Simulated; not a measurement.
**TiPt: stress in a strained cell**

Aim: deform TiPt (zz strain of -2 %) and compute stress, forces and field gradients with LAPW, PAW and all-electron datasets made for the crystal.

Computed with an electronic-structure code (DFT PBEsol, scalar-relativistic, unless a step's input says otherwise).

## (1) The structure to begin with

Symmetry: Pm-3m, No. 221, cubic system. The conventional cell has a = 3.192 Å, b = 3.192 Å, c = 3.192 Å, α = 90.00°, β = 90.00°, γ = 90.00°. Ti (site symmetry m-3m) is surrounded by 8 Pt at 2.76 Å. Pt (site symmetry m-3m) has 8 Ti at 2.76 Å as nearest neighbours.

As a file:

```
Ti Pt
1.0
     3.19200    0.00000    0.00000
     0.00000    3.19200    0.00000
     0.00000    0.00000    3.19200
Ti Pt
1 1
Direct
  0.50000 0.50000 0.50000
  0.00000 0.00000 0.00000
```

Atoms are numbered in the order of the input: Ti1, Pt2.

## (2) After the deformation

Space group Pm-3m before, P4/mmm after.

## (3) Full-potential LAPW

input.yaml

```yaml
crystal:
  lattice:
    - [3.192, 0.0, 0.0]
    - [0.0, 3.192, 0.0]
    - [0.0, 0.0, 3.12816]
  atoms:
    - { symbol: Ti, position: [0.5, 0.5, 0.5] }
    - { symbol: Pt, position: [0.0, 0.0, 0.0] }
kpoints:
  mp_grid: { grid: [10, 10, 10] }
  band_path:
    path:
      - [0.0, 0.0, 0.0]
      - [0.0, 0.5, 0.0]
      - [0.5, 0.5, 0.0]
      - [0.0, 0.0, 0.0]
      - [0.0, 0.0, 0.5]
      - [0.0, 0.5, 0.5]
      - [0.5, 0.5, 0.5]
      - [0.0, 0.0, 0.5]
      - [0.0, 0.5, 0.0]
    npoints: 5
scf:
  occupations: { method: fermi_dirac, width: 0.05 }
hamiltonian:
  xc: pbesol
  pseudopotentials: { kind: all_electron, lapw: { basis_error: 0.0005 } }
output:
  forces: true
  stress: true
  eigenvalues: true
```

Started as:

```bash
dft run input.yaml --threads 1 --pin off --max-ram 3072MiB --backend cpu --events-out ev --progress --plain --runs-dir out
```

Output:

```text
LAPW: plane waves up to 8.536 Å⁻¹, error target 5.0e-4 eV per atom; small_component_spin mean_spin; Ti in spheres of 1.333 Å, 12 of its electrons in bands, Dirac shells []; Pt in spheres of 1.413 Å, 42 of its electrons in bands, Dirac shells []
Engine: dft
Pseudopotentials: kind: all_electron
Pseudopotential: Ti, LAPW, valence charge 12, Koelling and Harmon's equation, gaussian nucleus
Pseudopotential: Pt, LAPW, valence charge 42, Koelling and Harmon's equation, gaussian nucleus
Functional definition: PBEsol
  exchange = pbesol_x
  correlation = pbesol_c
Crystal: 2 atoms, lattice volume = 31.872 Å³
Basis set: ecut = 277.6096068651387 eV, 341 PW (Γ), exchange–correlation at level 2
Bands: 33, of which v1, the nominal top of the filled ones, is band 27 counted from 1 (26 counted from 0)
Symmetry: 16 space group operations
Space group: P4/mmm (ITA 123), of the structure as read, at distance tolerance 3.2e-5 Å
k-points: 126 of 1000
Non-local potential: Ti, projectors of the file, none
Non-local potential: Pt, projectors of the file, none
Initial density: superposition of atomic densities (chi_scale 0.1, normalization cell, long waves kept (reshape's long-wave potential 0.00 eV rms))
Initial wavefunctions: plane waves of lowest kinetic energy (no species holds an atomic orbital)
Functional: x = pbesol(κ = 0.804, μ = 0.12345679012345678), c = pbesol(β = 0.046)
iter 1 solved again at ethr=2.00e-3 eV; its pass at ethr=1.00e-1 eV (dr2=1.08e0 eV) is discarded
SCF iter   1: F=—  HF=-524028.384490 eV  |F-HF|=—  |Δ(HF+E_count)|=         —  Δρ=5.14e-2  dr2=1.08e0  ethr=2.00e-3  ⟨swp⟩=2.0  Hψ=26843  notcnv=0
preconditioner: auto → Kerker (q_TF=auto, 2.979 Å⁻¹)  [metal: Δε(μ)=0.006 eV  Ē_g=6.455 eV  σ=0.050 eV  W_gap=0.03  n_scr=18 (ndim 8)  ℏωp=24.6 eV  f_vac=0.000  D(μ)=3.19/eV (n_scr^D=32)]
SCF iter   2: F=—  HF=-524028.546860 eV  |F-HF|=—  |Δ(HF+E_count)|=   1.62e-1  Δρ=5.88e-2  dr2=2.04e0  ethr=2.00e-3  ⟨swp⟩=2.7  Hψ=12513  notcnv=0
iter 3 solved again at ethr=1.11e-4 eV; its pass at ethr=2.00e-3 eV (dr2=5.99e-2 eV) is discarded
SCF iter   3: F=—  HF=-524027.309904 eV  |F-HF|=—  |Δ(HF+E_count)|=    1.24e0  Δρ=1.25e-2  dr2=5.98e-2  ethr=1.11e-4  ⟨swp⟩=2.0  Hψ=21068  notcnv=0
SCF iter   4: F=—  HF=-524027.290268 eV  |F-HF|=—  |Δ(HF+E_count)|=         —  Δρ=5.78e-3  dr2=9.18e-3  ethr=1.11e-4  ⟨swp⟩=2.0  Hψ=12839  notcnv=0
the basis was enlarged: its passes take 381.4 KiB over the memory plan, 1 of 1 planned eigensolver slots
SCF iter   5: F=—  HF=-524027.292399 eV  |F-HF|=—  |Δ(HF+E_count)|=   2.13e-3  Δρ=4.97e-3  dr2=1.33e-2  ethr=1.70e-5  ⟨swp⟩=2.0  Hψ=12370  notcnv=0
SCF iter   6: F=—  HF=-524027.289744 eV  |F-HF|=—  |Δ(HF+E_count)|=   2.66e-3  Δρ=2.96e-3  dr2=4.82e-3  ethr=1.70e-5  ⟨swp⟩=2.0  Hψ=12058  notcnv=0
SCF iter   7: F=—  HF=-524027.288687 eV  |F-HF|=—  |Δ(HF+E_count)|=   1.06e-3  Δρ=8.12e-4  dr2=3.38e-4  ethr=8.92e-6  ⟨swp⟩=2.0  Hψ=12281  notcnv=0
SCF iter   8: F=—  HF=-524027.288628 eV  |F-HF|=—  |Δ(HF+E_count)|=   5.95e-5  Δρ=1.79e-4  dr2=1.08e-5  ethr=6.25e-7  ⟨swp⟩=2.0  Hψ=12370  notcnv=0
SCF iter   9: F=—  HF=-524027.288629 eV  |F-HF|=—  |Δ(HF+E_count)|=   7.46e-7  Δρ=1.01e-4  dr2=6.41e-6  ethr=2.01e-8  ⟨swp⟩=2.0  Hψ=12369  notcnv=0
SCF iter  10: F=—  HF=-524027.288628 eV  |F-HF|=—  |Δ(HF+E_count)|=   1.06e-6  Δρ=3.43e-5  dr2=7.84e-7  ethr=1.19e-8  ⟨swp⟩=2.0  Hψ=12369  notcnv=0
SCF iter  11: F=-524027.288627 eV  HF=-524027.288627 eV  |F-HF|=1.92e-8  |Δ(HF+E_count)|=   1.41e-7  Δρ=6.24e-6  dr2=7.72e-9  ethr=1.45e-9  ⟨swp⟩=2.0  Hψ=12369  notcnv=0
SCF 1 converged in 11 iterations: F = -524027.288627 eV  dr2 = 7.72e-9
NSCF: frozen V_eff on 41 k-points
SCF converged after 11 iterations
Free energy (F): -524027.288627 eV
Harris-Foulkes:  -524027.288627 eV  (|F-HF|=1.92e-8)
Internal energy: -524027.266769 eV  (E = F + TS)
E sigma→0 (E₀):  -524027.277698 eV
Entropy (-TS):   -0.021858 eV (-10.929 meV/atom)
Fermi energy:    21.472573 eV
--- Per-component energies (eV) ---
  E_band       = -3701.768022
  E_kinetic    = 592106.494989
  E_xc         = -10674.762700
  E_electrostatic = -1105458.999059  (all electrons and nuclei)
  E_smearing   = -0.021858  (= −TS)
  E_closure    = 0.000000  (closes the sum)
  E_atoms      = -524011.536745  (free atoms, spherical and without spin; not in F)
  Σ components = -524027.288627   (vs F -524027.288627, Δ=0.00e0)
  Basis errors (estimates in eV, not in F): energy 9.9e-5 per atom: plane waves 8.2e-5 (4.2e-5 summed), levels above the bands 5.8e-66, relativity 4.7e-9, radial functions 1.7e-5, core shells 2.8e-7; eigenvalues (radial functions only) 8.5e-7; not estimated: angular momenta, meshes, grids; target (lapw.basis_error) 5.0e-4; muffin-tin radii Ti 1.333 Å, Pt 1.413 Å
--- Forces (eV/Å), atoms counted from 1 ---
  atom   1  Ti    -0.00000000     0.00000000     0.00000000
  atom   2  Pt    -0.00000000     0.00000000     0.00000000
  max |Σ_I F_I| component: 9.07e-30 eV/Å
--- Stress (GPa, compression-positive) ---
       -5.148579       0.000000       0.000000
        0.000000      -5.148579       0.000000
        0.000000       0.000000      -5.987264
  P = ⅓ Tr σ = -5.4281 GPa (-54.281 kbar)
--- Band table (eV; the first three rows and the last of 126) ---
  k-point 0: bands = ["-281.9791", "-281.9761", "-281.9761", "-281.9621", "-281.9618", "-77.3744", "-45.9319", "-45.9211", "-45.9211", "-45.9188", "-45.9116", "-45.9111", "-45.9111", "-35.8804", "-31.5286", "-31.5281", "-31.5281", "-12.1524", "-12.1524", "-12.1205", "12.7119", "15.7718", "15.7733", "18.3822", "18.5124", "18.5124", "22.0414", "22.2062", "23.7501", "23.7501", "23.7624", "28.7790", "28.7790"]
  k-point 1: bands = ["-281.9791", "-281.9761", "-281.9761", "-281.9621", "-281.9618", "-77.3743", "-45.9319", "-45.9211", "-45.9211", "-45.9188", "-45.9116", "-45.9111", "-45.9111", "-35.8792", "-31.5340", "-31.5275", "-31.5275", "-12.1515", "-12.1515", "-12.1397", "12.9105", "15.8510", "15.9047", "18.4319", "18.4594", "18.4594", "22.0612", "22.1030", "23.4232", "23.4232", "23.6794", "28.5122", "29.3556"]
  k-point 2: bands = ["-281.9791", "-281.9761", "-281.9761", "-281.9621", "-281.9618", "-77.3738", "-45.9319", "-45.9211", "-45.9211", "-45.9188", "-45.9117", "-45.9111", "-45.9111", "-35.8761", "-31.5480", "-31.5260", "-31.5260", "-12.1895", "-12.1494", "-12.1494", "13.4747", "16.0753", "16.2692", "18.3241", "18.3241", "18.5690", "21.6661", "22.2267", "22.7582", "22.7582", "23.4555", "26.7709", "30.7575"]
  k-point 125: bands = ["-281.9791", "-281.9761", "-281.9761", "-281.9621", "-281.9618", "-77.3702", "-45.9320", "-45.9210", "-45.9210", "-45.9186", "-45.9119", "-45.9113", "-45.9113", "-35.8363", "-31.5831", "-31.5674", "-31.5674", "-12.2819", "-12.2786", "-12.2786", "16.6650", "16.6650", "16.7536", "19.4580", "19.4580", "19.5153", "20.0166", "20.1160", "23.6809", "23.7758", "25.4364", "29.6530", "29.8187"]
```

It took 50 s on 1 thread of Arm Neoverse V2, shared host; peak memory 0.6 GiB.

In short: pressure -5.43 GPa; no gap.

## (4) PAW with frozen cores

input.yaml

```yaml
crystal:
  lattice:
    - [3.192, 0.0, 0.0]
    - [0.0, 3.192, 0.0]
    - [0.0, 0.0, 3.12816]
  atoms:
    - { symbol: Ti, position: [0.5, 0.5, 0.5] }
    - { symbol: Pt, position: [0.0, 0.0, 0.0] }
kpoints:
  mp_grid: { grid: [10, 10, 10] }
scf:
  occupations: { method: fermi_dirac, width: 0.05 }
hamiltonian:
  xc: pbesol
  pseudopotentials: { kind: paw }
output:
  forces: true
  stress: true
  eigenvalues: true
  efg: { contact_densities: true }
```

Started as:

```bash
dft run input.yaml --threads 1 --pin off --max-ram 3072MiB --backend cpu --events-out ev --progress --plain --runs-dir out
```

Output:

```text
Pt: output.efg is read without spin–orbit coupling, which moves field gradients at and beside such atoms by some per cent and up to a factor of two; PAW files take it under magnetization.noncollinear and magnetization.spin_orbit
[... 1 set-up line as earlier in the session ...]
Pseudopotentials: kind: paw
Pseudopotential: Ti, paw, valence charge 12, recommended cutoff 420 eV (normal)
Pseudopotential: Pt, paw, valence charge 18, recommended cutoff 420 eV (normal)
[... 3 set-up lines as earlier in the session ...]
Crystal: 2 atoms, lattice volume = 31.872 Å³
Basis set: ecut = 420 eV, 619 PW (Γ), exchange–correlation on 48×48×48 points (8 copies of the dense FFT grid, shifted against one another)
Bands: 19, of which v1, the nominal top of the filled ones, is band 15 counted from 1 (14 counted from 0)
[... 2 set-up lines as earlier in the session ...]
k-points: 126 of 1000
Non-local potential: Ti, projectors of the file, l = 0: 3, l = 1: 2, l = 2: 3, l = 3: 1
Non-local potential: Pt, projectors of the file, l = 0: 3, l = 1: 2, l = 2: 2, l = 3: 1
PAW form: soft (Blöchl's): semilocal exchange-correlation on the pseudo side does not see the compensation charge
PAW frozen core: Ti, regenerated for the run's functional, and the local potential with it (the file was generated under x = pbe(κ = 0.804, μ = 0.2195149727645171), c = pbe(β = 0.06672455060314922))
PAW frozen core: Pt, regenerated for the run's functional, and the local potential with it (the file was generated under x = pbe(κ = 0.804, μ = 0.2195149727645171), c = pbe(β = 0.06672455060314922))
PAW one-centre angular grid: Ti, 590 points (default); XC on 64 Gauss nodes
PAW one-centre angular grid: Pt, 590 points (default); XC on 64 Gauss nodes
Initial density: superposition of atomic densities (neutral atoms: chi_scale 0, normalization atom), corrected by the library's trained network
Initial wavefunctions: pseudopotential atomic-orbital guess
[... 1 set-up line as earlier in the session ...]
SCF iter   1: F=—  HF=-14859.291614 eV  |F-HF|=—  |Δ(HF+E_count)|=         —  Δρ=1.01e-2  dr2=2.99e-2  ethr=1.77e-3  ⟨swp⟩=4.4  Hψ=9389  notcnv=0
preconditioner: auto → none  [metal: Δε(μ)=0.001 eV  Ē_g=5.014 eV  σ=0.050 eV  W_gap=0.01  n_scr=6 (ndim 8)  ℏωp=24.6 eV  f_vac=0.000  D(μ)=2.50/eV (n_scr^D=26)  sad-step TF]
SCF iter   2: F=—  HF=-14859.286065 eV  |F-HF|=—  |Δ(HF+E_count)|=   5.55e-3  Δρ=5.23e-3  dr2=9.24e-3  ethr=9.95e-5  ⟨swp⟩=2.1  Hψ=3910  notcnv=0
SCF iter   3: F=—  HF=-14859.283966 eV  |F-HF|=—  |Δ(HF+E_count)|=   2.10e-3  Δρ=4.88e-4  dr2=7.61e-5  ethr=3.08e-5  ⟨swp⟩=2.1  Hψ=3708  notcnv=0
SCF iter   4: F=—  HF=-14859.283954 eV  |F-HF|=—  |Δ(HF+E_count)|=   1.27e-5  Δρ=1.59e-4  dr2=6.70e-6  ethr=2.54e-7  ⟨swp⟩=2.1  Hψ=3842  notcnv=0
SCF iter   5: F=—  HF=-14859.283953 eV  |F-HF|=—  |Δ(HF+E_count)|=   5.31e-7  Δρ=2.91e-5  dr2=2.12e-7  ethr=2.23e-8  ⟨swp⟩=2.2  Hψ=3808  notcnv=0
SCF iter   6: F=-14859.283953 eV  HF=-14859.283953 eV  |F-HF|=9.37e-9  |Δ(HF+E_count)|=   2.50e-9  Δρ=6.74e-6  dr2=1.49e-8  ethr=3.33e-10  ⟨swp⟩=5.0  Hψ=9597  notcnv=0
SCF 1 converged in 6 iterations: F = -14859.283953 eV  dr2 = 1.49e-8
SCF converged after 6 iterations
Free energy (F): -14859.283953 eV
Harris-Foulkes:  -14859.283953 eV  (|F-HF|=9.37e-9)
Internal energy: -14859.262108 eV  (E = F + TS)
E sigma→0 (E₀):  -14859.273031 eV
Entropy (-TS):   -0.021845 eV (-10.923 meV/atom)
Fermi energy:    18.647462 eV
--- Per-component energies (eV) ---
  E_band       = -324.021586
  E_kinetic    = 909.903738
  E_local      = -2405.535944  (includes V_loc(G=0)·N_el)
  E_nonlocal   = 210.244059
  E_hartree    = 923.943957
  E_xc         = -358.006153
  E_vxc        = -425.165036  (∫ρ·V_xc dr)
  E_paw        = -10338.277662  (= ΣΔE_a)
  E_vpaw       = -461.354638  (= ΣTr[D̂ρ^β])
  E_aug_tail   = 0.000298  (compensation charges beyond the density's cutoff)
  E_ewald      = -3801.960767
  E_core_change = 0.426365  (= ΣΔE_core)
  E_smearing   = -0.021845  (= −TS)
  E_closure    = 0.000000  (closes the sum)
  Σ components = -14859.283953   (vs F -14859.283953, Δ=0.00e0)
--- Forces (eV/Å), atoms counted from 1 ---
  atom   1  Ti     0.00000000     0.00000000     0.00000000
  atom   2  Pt    -0.00000000    -0.00000000     0.00000000
  max |Σ_I F_I| component: 1.62e-29 eV/Å
--- Stress (GPa, compression-positive) ---
       -5.138678       0.000000       0.000000
        0.000000      -5.138678       0.000000
        0.000000       0.000000      -5.963753
  P = ⅓ Tr σ = -5.4137 GPa (-54.137 kbar)
--- PAW observables at the nuclei: V_zz in 10²¹ V/m², potentials from the cell's mean, atoms counted from 1 ---
  atom   1  Ti V_zz =    -0.140396   η = 0.0000   by run symmetry: allowed
            electrostatic potential = -2537.923573 V   contact ρ = 56641.596534 e/Å³
  atom   2  Pt V_zz =    +0.036943   η = 0.0000   by run symmetry: allowed
            electrostatic potential = -16121.546834 V   contact ρ = 12069565.104731 e/Å³
--- Band table (eV; the first three rows and the last of 126) ---
  k-point 0: bands = ["-80.2096", "-38.7052", "-34.3635", "-34.3626", "-34.3626", "-14.9758", "-14.9758", "-14.9436", "9.8883", "12.9472", "12.9486", "15.5559", "15.6859", "15.6859", "19.2152", "19.3799", "20.9247", "20.9247", "20.9369"]
  k-point 1: bands = ["-80.2095", "-38.7041", "-34.3688", "-34.3621", "-34.3621", "-14.9749", "-14.9749", "-14.9627", "10.0870", "13.0263", "13.0800", "15.6055", "15.6329", "15.6329", "19.2350", "19.2769", "20.5981", "20.5981", "20.8539"]
  k-point 2: bands = ["-80.2090", "-38.7010", "-34.3828", "-34.3606", "-34.3606", "-15.0127", "-14.9728", "-14.9728", "10.6513", "13.2506", "13.4444", "15.4979", "15.4979", "15.7427", "18.8405", "19.4008", "19.9335", "19.9335", "20.6304"]
  k-point 125: bands = ["-80.2054", "-38.6612", "-34.4179", "-34.4019", "-34.4019", "-15.1050", "-15.1020", "-15.1020", "13.8398", "13.8398", "13.9284", "16.6339", "16.6339", "16.6911", "17.1898", "17.2891", "20.8560", "20.9512", "22.6133"]
```

It took 5.3 s on 1 thread of Arm Neoverse V2, shared host; peak memory 0.41 GiB.

In short: pressure -5.41 GPa; no gap; Vzz Ti1 -0.14 (η = 0.00), Pt2 0.04 (η = 0.00) (10²¹ V/m²).

(Part 1 of 2 ends here.)
